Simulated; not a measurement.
**Si₇Ge: a line through a two-coordinate scan**

How does the energy of Si₇Ge (P-43m, No. 215; 8 atoms in the cell) vary with engineering shear strain yz, at engineering shear strain xz = −22.0 %?

Program: an electronic-structure code. Level of theory: DFT PBE, scalar-relativistic, plane waves, PAW. These are calculated values, not measurements.

2 further runs of the same task are left out: 2 set aside as unsound or not needed. Runs told in other sessions of the task aren't counted.

### Step 1. The starting structure

It takes space group P-43m (No. 215, cubic). The conventional cell has a = 5.500 Å, b = 5.500 Å, c = 5.500 Å, α = 90.00°, β = 90.00°, γ = 90.00°. Si (site symmetry 3m) has 3 Si at 2.37 Å and 1 Ge at 2.41 Å in its first shell of neighbours. Si (site symmetry -42m) has 4 Si at 2.37 Å in its first shell of neighbours. Ge (site symmetry -43m) has 4 Si at 2.41 Å in its first shell of neighbours.

Structure file:

```
CELL_PARAMETERS angstrom
5.50050 0.00000 0.00000
0.00000 5.50050 0.00000
0.00000 0.00000 5.50050
ATOMIC_POSITIONS crystal
Si 0.25290 0.25290 0.25290
Si 0.00000 0.50000 0.50000
Si 0.50000 0.50000 0.00000
Si 0.50000 0.00000 0.50000
Si 0.74710 0.25290 0.74710
Si 0.74710 0.74710 0.25290
Si 0.25290 0.74710 0.74710
Ge 0.00000 0.00000 0.00000
```

It goes back to an entry of the Materials Project, which need not be the stable form.

This cell was relaxed beforehand with the same method: volume 20.80 Å³/atom, gap on the mesh 0.42 eV.

### Step 2. Plan of the line

The energy is mapped over two homogeneous strains (x along [1 0 0], y along [0 1 0], z along [0 0 1] of the conventional cell).

- engineering shear strain xz: 9 values from −22.0 to 22.0 %
- engineering shear strain yz: 9 values from −22.0 to 22.0 %

Nothing else is relaxed (fractional coordinates fixed). Energies count from the relaxed crystal. Points are written as (first, second).

### Step 3. Point (−22.0 %, −22.0 %)

File input.yaml:

```yaml
crystal:
  lattice:
    - [5.5004985677, 0.0, -0.6050548424]
    - [0.0, 5.5004985677, -0.6050548424]
    - [-0.6050548424, -0.6050548424, 5.5004985677]
  atoms:
    - { symbol: Si, position: [0.2529043757, 0.2529043757, 0.2529043757] }
    - { symbol: Si, position: [0.0, 0.5, 0.5] }
    - { symbol: Si, position: [0.5, 0.5, 0.0] }
    - { symbol: Si, position: [0.5, 0.0, 0.5] }
    - { symbol: Si, position: [0.7470956243, 0.2529043757, 0.7470956243] }
    - { symbol: Si, position: [0.7470956243, 0.7470956243, 0.2529043757] }
    - { symbol: Si, position: [0.2529043757, 0.7470956243, 0.7470956243] }
    - { symbol: Ge, position: [0.0, 0.0, 0.0] }
basis:
  ecutwfc: 420
kpoints:
  mp_grid: { grid: [6, 6, 6] }
hamiltonian:
  xc: pbe
  pseudopotentials: { kind: paw, paw: { folder: soft_1 } }
scf:
  occupations: { method: gaussian, width: 0.05 }
output:
  forces: true
  stress: true
  eigenvalues: true
```

The run is started by

```bash
> dft run input.yaml --threads 2 --pin off --max-ram 4096MiB --backend cpu --events-out ev --progress --plain --runs-dir out
```

Output, cut to the lines that bear on the results:

```text
Warning: RAYON_NUM_THREADS=2 ignored (pool sized by the plan → 2); use --threads N
[...]
Pseudopotentials: kind: paw
Pseudopotential: Si, paw, valence charge 4, recommended cutoff 420 eV (normal), <dir>
Pseudopotential: Ge, paw, valence charge 14, recommended cutoff 420 eV (normal), <dir>
Functional definition: PBE
[...]
Crystal: 8 atoms, lattice volume = 162.393 Å³
Basis set: ecut = 420 eV, 3173 PW (Γ), exchange–correlation on 80×80×80 points (8 copies of the dense FFT grid, shifted against one another)
Bands: 29, of which v1, the nominal top of the filled ones, is band 21 counted from 1 (20 counted from 0)
Symmetry: 2 space group operations
Space group: Cm (ITA 8), of the structure as read, at distance tolerance 5.5e-5 Å
k-points: 68 of 216 (time reversal used)
[...]
SCF iter   1: F=—  HF=-8741.935433 eV  |F-HF|=—  |Δ(HF+E_count)|=         —  Δρ=5.21e-2  dr2=5.16e0  ethr=3.10e-3  ⟨swp⟩=9.6  Hψ=12524  notcnv=0  defer=6
[...]
SCF iter   9: F=-8740.290833 eV  HF=-8740.290833 eV  |F-HF|=3.28e-9  |Δ(HF+E_count)|=   3.08e-7  Δρ=2.86e-6  dr2=2.07e-8  ethr=2.38e-10  ⟨swp⟩=14.2  Hψ=11630  notcnv=0
[...]
SCF converged after 9 iterations
Free energy (F): -8740.290833 eV
[...]
E sigma→0 (E₀):  -8740.289458 eV
Entropy (-TS):   -0.002749 eV (-0.344 meV/atom)
Fermi energy:    6.564348 eV
[...]
--- Forces (eV/Å), atoms counted from 1 ---
  atom   1  Si     2.97717832     2.97717832     2.40581764
  atom   2  Si    -2.90687480    -2.86143359    -2.21080474
  atom   3  Si    -2.90246997    -2.90246997    -2.46899689
  atom   4  Si    -2.86143359    -2.90687480    -2.21080474
  atom   5  Si     2.80171457     3.00803482     2.17729181
  atom   6  Si     2.88363306     2.88363306     2.43265718
  atom   7  Si     3.00803482     2.80171457     2.17729181
  atom   8  Ge    -2.99981590    -2.99981590    -2.30245527
[...]
--- Stress (GPa, compression-positive) ---
       11.555549      11.335793      23.033785
       11.335793      11.555549      23.033785
       23.033786      23.033786      11.995224
  P = ⅓ Tr σ = 11.7021 GPa (117.021 kbar)
--- Band table (eV; the first three rows and the last of 68) ---
  k-point 0: bands = ["-17.7757", "-17.7195", "-17.7096", "-17.6915", "-17.6869", "-5.7925", "-2.6888", "-2.3862", "-1.6814", "-1.0392", "-0.6981", "-0.5889", "2.7320", "2.7665", "3.3577", "4.2440", "5.0522", "5.0798", "5.7845", "5.7996", "6.2029", "6.3427", "6.8724", "6.9204", "7.0603", [...]
[...]
```

Wall time 8.9 s (2 threads of Intel Xeon 6975P-C (Granite Rapids), shared host); peak memory 0.56 GiB.

That is 665 meV/atom from the zero.

### Step 4. Point (−22.0 %, −16.5 %)

Edit input.yaml of step 3 so:

```diff
@@ -3,4 +3,4 @@
     - [5.5004985677, 0.0, -0.6050548424]
-    - [0.0, 5.5004985677, -0.6050548424]
-    - [-0.6050548424, -0.6050548424, 5.5004985677]
+    - [0.0, 5.5004985677, -0.4537911318]
+    - [-0.6050548424, -0.4537911318, 5.5004985677]
   atoms:
```

The run is started by

```bash
> dft run input.yaml --threads 2 --pin off --max-ram 4096MiB --backend cpu --events-out ev --progress --plain --runs-dir out
```

Output, cut to the lines that bear on the results:

```text
Warning: RAYON_NUM_THREADS=2 ignored (pool sized by the plan → 2); use --threads N
[...]
[... 4 set-up lines as earlier in the session ...]
[...]
Crystal: 8 atoms, lattice volume = 163.274 Å³
Basis set: ecut = 420 eV, 3189 PW (Γ), exchange–correlation on 80×80×80 points (8 copies of the dense FFT grid, shifted against one another)
Bands: 29, of which v1, the nominal top of the filled ones, is band 21 counted from 1 (20 counted from 0)
Symmetry: 1 space group operations
Space group: P1 (ITA 1), of the structure as read, at distance tolerance 5.5e-5 Å
k-points: 112 of 216 (time reversal used)
[...]
SCF iter   1: F=—  HF=-8742.941081 eV  |F-HF|=—  |Δ(HF+E_count)|=         —  Δρ=5.03e-2  dr2=4.63e0  ethr=3.10e-3  ⟨swp⟩=9.6  Hψ=20500  notcnv=0  defer=4
[...]
SCF converged after 9 iterations
Free energy (F): -8741.534992 eV
[...]
E sigma→0 (E₀):  -8741.534269 eV
Entropy (-TS):   -0.001447 eV (-0.181 meV/atom)
Fermi energy:    6.530767 eV
[...]
--- Forces (eV/Å), atoms counted from 1 ---
  atom   1  Si     2.09139108     2.67317849     1.82425562
  atom   2  Si    -2.02777352    -2.60113962    -1.67595567
  atom   3  Si    -2.03659277    -2.62100619    -1.85631931
  atom   4  Si    -2.00590448    -2.60265398    -1.66997899
  atom   5  Si     1.94405333     2.69289369     1.63769561
  atom   6  Si     2.01538323     2.61391927     1.82240765
  atom   7  Si     2.11075338     2.56084096     1.65413406
  atom   8  Ge    -2.09134170    -2.71607017    -1.73623488
[...]
--- Stress (GPa, compression-positive) ---
        8.881668       8.247861      22.424155
        8.247861       8.640800      17.376865
       22.424156      17.376866       9.337100
  P = ⅓ Tr σ = 8.9532 GPa (89.532 kbar)
--- Band table (eV; the first three rows and the last of 112) ---
[... band rows left out ...]
[...]
```

Wall time 15 s (2 threads of Intel Xeon 6975P-C (Granite Rapids), shared host); peak memory 0.67 GiB.

On the map this point reads 509 meV/atom.

### Step 5. The run at (−22.0 %, −11.0 %)

Edit input.yaml of step 4 so:

```diff
@@ -3,4 +3,4 @@
     - [5.5004985677, 0.0, -0.6050548424]
-    - [0.0, 5.5004985677, -0.4537911318]
-    - [-0.6050548424, -0.4537911318, 5.5004985677]
+    - [0.0, 5.5004985677, -0.3025274212]
+    - [-0.6050548424, -0.3025274212, 5.5004985677]
   atoms:
```

The run is started by

```bash
> dft run input.yaml --threads 2 --pin off --max-ram 4096MiB --backend cpu --events-out ev --progress --plain --runs-dir out
```

Output, cut to the lines that bear on the results:

```text
Warning: RAYON_NUM_THREADS=2 ignored (pool sized by the plan → 2); use --threads N
[...]
[... 4 set-up lines as earlier in the session ...]
[...]
Crystal: 8 atoms, lattice volume = 163.903 Å³
Basis set: ecut = 420 eV, 3205 PW (Γ), exchange–correlation on 80×80×80 points (8 copies of the dense FFT grid, shifted against one another)
Bands: 29, of which v1, the nominal top of the filled ones, is band 21 counted from 1 (20 counted from 0)
[... 2 set-up lines as earlier in the session ...]
k-points: 112 of 216 (time reversal used)
[...]
SCF iter   1: F=—  HF=-8743.654226 eV  |F-HF|=—  |Δ(HF+E_count)|=         —  Δρ=4.91e-2  dr2=4.28e0  ethr=3.10e-3  ⟨swp⟩=9.6  Hψ=20373  notcnv=0  defer=4
[...]
SCF converged after 9 iterations
Free energy (F): -8742.416812 eV
[...]
E sigma→0 (E₀):  -8742.416415 eV
Entropy (-TS):   -0.000794 eV (-0.099 meV/atom)
Fermi energy:    6.534059 eV
[...]
--- Forces (eV/Å), atoms counted from 1 ---
  atom   1  Si     1.36498217     2.45350917     1.23890074
  atom   2  Si    -1.30613429    -2.41599191    -1.12297457
  atom   3  Si    -1.30821497    -2.42455298    -1.23914625
  atom   4  Si    -1.28767815    -2.39075748    -1.11797721
  atom   5  Si     1.22714145     2.46763424     1.07846832
  atom   6  Si     1.27969589     2.42588861     1.22649835
  atom   7  Si     1.37200230     2.39662457     1.10054375
  atom   8  Ge    -1.34182000    -2.51240529    -1.16430581
[...]
--- Stress (GPa, compression-positive) ---
        7.194841       5.274166      22.047816
        5.274166       6.316111      11.648619
       22.047816      11.648620       7.464315
  P = ⅓ Tr σ = 6.9918 GPa (69.918 kbar)
--- Band table (eV; the first three rows and the last of 112) ---
[... band rows left out ...]
[...]
```

Wall time 15 s (2 threads of Intel Xeon 6975P-C (Granite Rapids), shared host); peak memory 0.68 GiB.

Energy on the map's scale: 399 meV/atom.

### Step 6. Grid point (−22.0 %, −5.5 %)

Edit input.yaml of step 5 so:

```diff
@@ -3,4 +3,4 @@
     - [5.5004985677, 0.0, -0.6050548424]
-    - [0.0, 5.5004985677, -0.3025274212]
-    - [-0.6050548424, -0.3025274212, 5.5004985677]
+    - [0.0, 5.5004985677, -0.1512637106]
+    - [-0.6050548424, -0.1512637106, 5.5004985677]
   atoms:
```

The run is started by

```bash
> dft run input.yaml --threads 2 --pin off --max-ram 4096MiB --backend cpu --events-out ev --progress --plain --runs-dir out
```

Output, cut to the lines that bear on the results:

```text
Warning: RAYON_NUM_THREADS=2 ignored (pool sized by the plan → 2); use --threads N
[...]
[... 4 set-up lines as earlier in the session ...]
[...]
Crystal: 8 atoms, lattice volume = 164.281 Å³
Basis set: ecut = 420 eV, 3213 PW (Γ), exchange–correlation on 80×80×80 points (8 copies of the dense FFT grid, shifted against one another)
Bands: 29, of which v1, the nominal top of the filled ones, is band 21 counted from 1 (20 counted from 0)
[... 2 set-up lines as earlier in the session ...]
k-points: 112 of 216 (time reversal used)
[...]
SCF iter   1: F=—  HF=-8744.081887 eV  |F-HF|=—  |Δ(HF+E_count)|=         —  Δρ=4.83e-2  dr2=4.07e0  ethr=3.10e-3  ⟨swp⟩=9.6  Hψ=20225  notcnv=0
[...]
SCF converged after 9 iterations
Free energy (F): -8742.942566 eV
[...]
E sigma→0 (E₀):  -8742.942072 eV
Entropy (-TS):   -0.000987 eV (-0.123 meV/atom)
Fermi energy:    6.552581 eV
[...]
--- Forces (eV/Å), atoms counted from 1 ---
  atom   1  Si     0.70763526     2.33060835     0.65121055
  atom   2  Si    -0.64382237    -2.30755732    -0.55933240
  atom   3  Si    -0.64260953    -2.30972992    -0.61679618
  atom   4  Si    -0.63220962    -2.26819854    -0.55678138
  atom   5  Si     0.56574975     2.33759604     0.50357783
  atom   6  Si     0.60383398     2.31270434     0.63208392
  atom   7  Si     0.70032671     2.29918060     0.52672393
  atom   8  Ge    -0.65891274    -2.39464078    -0.58068431
[...]
--- Stress (GPa, compression-positive) ---
        6.182566       2.582289      21.732491
        2.582288       4.858987       5.828670
       21.732491       5.828670       6.258841
  P = ⅓ Tr σ = 5.7668 GPa (57.668 kbar)
--- Band table (eV; the first three rows and the last of 112) ---
[... band rows left out ...]
[...]
```

It took 14 s on 2 threads of Intel Xeon 6975P-C (Granite Rapids), shared host; peak memory 0.68 GiB.

Energy on the map's scale: 333 meV/atom.

### Step 7. Point (−22.0 %, 0.0 %)

Edit input.yaml of step 6 so:

```diff
@@ -3,4 +3,4 @@
     - [5.5004985677, 0.0, -0.6050548424]
-    - [0.0, 5.5004985677, -0.1512637106]
-    - [-0.6050548424, -0.1512637106, 5.5004985677]
+    - [0.0, 5.5004985677, 0.0]
+    - [-0.6050548424, 0.0, 5.5004985677]
   atoms:
```

The run is started by

```bash
> dft run input.yaml --threads 2 --pin off --max-ram 4096MiB --backend cpu --events-out ev --progress --plain --runs-dir out
```

Output, cut to the lines that bear on the results:

```text
Warning: RAYON_NUM_THREADS=2 ignored (pool sized by the plan → 2); use --threads N
[...]
[... 4 set-up lines as earlier in the session ...]
[...]
Crystal: 8 atoms, lattice volume = 164.407 Å³
Basis set: ecut = 420 eV, 3179 PW (Γ), exchange–correlation on 80×80×80 points (8 copies of the dense FFT grid, shifted against one another)
Bands: 29, of which v1, the nominal top of the filled ones, is band 21 counted from 1 (20 counted from 0)
Symmetry: 4 space group operations
Space group: Cmm2 (ITA 35), of the structure as read, at distance tolerance 5.5e-5 Å
k-points: 52 of 216 (time reversal used)
[...]
SCF iter   1: F=—  HF=-8744.224548 eV  |F-HF|=—  |Δ(HF+E_count)|=         —  Δρ=4.81e-2  dr2=4.01e0  ethr=3.10e-3  ⟨swp⟩=9.7  Hψ=9256  notcnv=0  defer=1
[...]
SCF converged after 9 iterations
Free energy (F): -8743.117299 eV
[...]
E sigma→0 (E₀):  -8743.116826 eV
Entropy (-TS):   -0.000945 eV (-0.118 meV/atom)
Fermi energy:    6.557976 eV
[...]
--- Forces (eV/Å), atoms counted from 1 ---
  atom   1  Si     0.07167210     2.29109737     0.07167210
  atom   2  Si    -0.00000000    -2.26970861    -0.00000000
  atom   3  Si    -0.00000000    -2.26970861    -0.00000000
  atom   4  Si    -0.00000000    -2.22633064    -0.00000000
  atom   5  Si    -0.07167210     2.29109737    -0.07167210
  atom   6  Si    -0.04900522     2.26907358     0.04900522
  atom   7  Si     0.04900522     2.26907358    -0.04900522
  atom   8  Ge    -0.00000000    -2.35462401    -0.00000000
[...]
--- Stress (GPa, compression-positive) ---
        5.848615      -0.000000      21.605409
       -0.000000       4.385811       0.000000
       21.605409      -0.000000       5.848615
  P = ⅓ Tr σ = 5.3610 GPa (53.610 kbar)
--- Band table (eV; the first three rows and the last of 52) ---
[... band rows left out ...]
[...]
```

Run time: 7.6 s. Hardware: 2 threads of Intel Xeon 6975P-C (Granite Rapids), shared host; peak memory 0.51 GiB.

That is 312 meV/atom from the zero.

### Step 8. What came out

| engineering shear strain yz (%) | step | energy (meV/atom) | slope (meV/atom per %) | pressure (GPa) | largest force on an atom (eV/Å) |
| --- | --- | --- | --- | --- | --- |
| −22.0 | 3 | 665 | −32 | 11.7 | 4.85 |
| −16.5 | 4 | 509 | −24 | 9.0 | 3.85 |
| −11.0 | 5 | 399 | −16 | 7.0 | 3.08 |
| −5.5 | 6 | 333 | −8 | 5.8 | 2.55 |
| 0.0 | 7 | 312 | 0 | 5.4 | 2.35 |
| 5.5 | – | 333 | 8 | 5.8 | 2.55 |
| 11.0 | – | 399 | 16 | 7.0 | 3.08 |
| 16.5 | – | 509 | 24 | 9.0 | 3.85 |
| 22.0 | – | 665 | 32 | 11.7 | 4.85 |

Energies count from the relaxed crystal. Rows without a step come from runs not printed here or follow by symmetry. Slopes come from the forces (and the stress, where the cell changes), not from differences of energies.

Of the points computed the energy is lowest at 0.0 %, 312 meV/atom from the zero. Energies and slopes round the minimum, fitted together, put the minimum at 0.00 %, with a curvature of about 1.4 meV/atom per %². Divided by the reference volume, that is a stiffness of about 110 GPa for this pattern of strain, with the ions clamped. The highest point computed, at −22.0 %, lies 353 meV/atom above the lowest. This is one cut through a surface in two coordinates; the map's lowest point lies off it. With the other coordinates free, the energies away from the reference would be the same or lower. The gap on the mesh closes on part of the grid.

The gaps are Kohn-Sham values of a semilocal functional, not quasiparticle or optical gaps. Such gaps usually fall short of the measured ones.
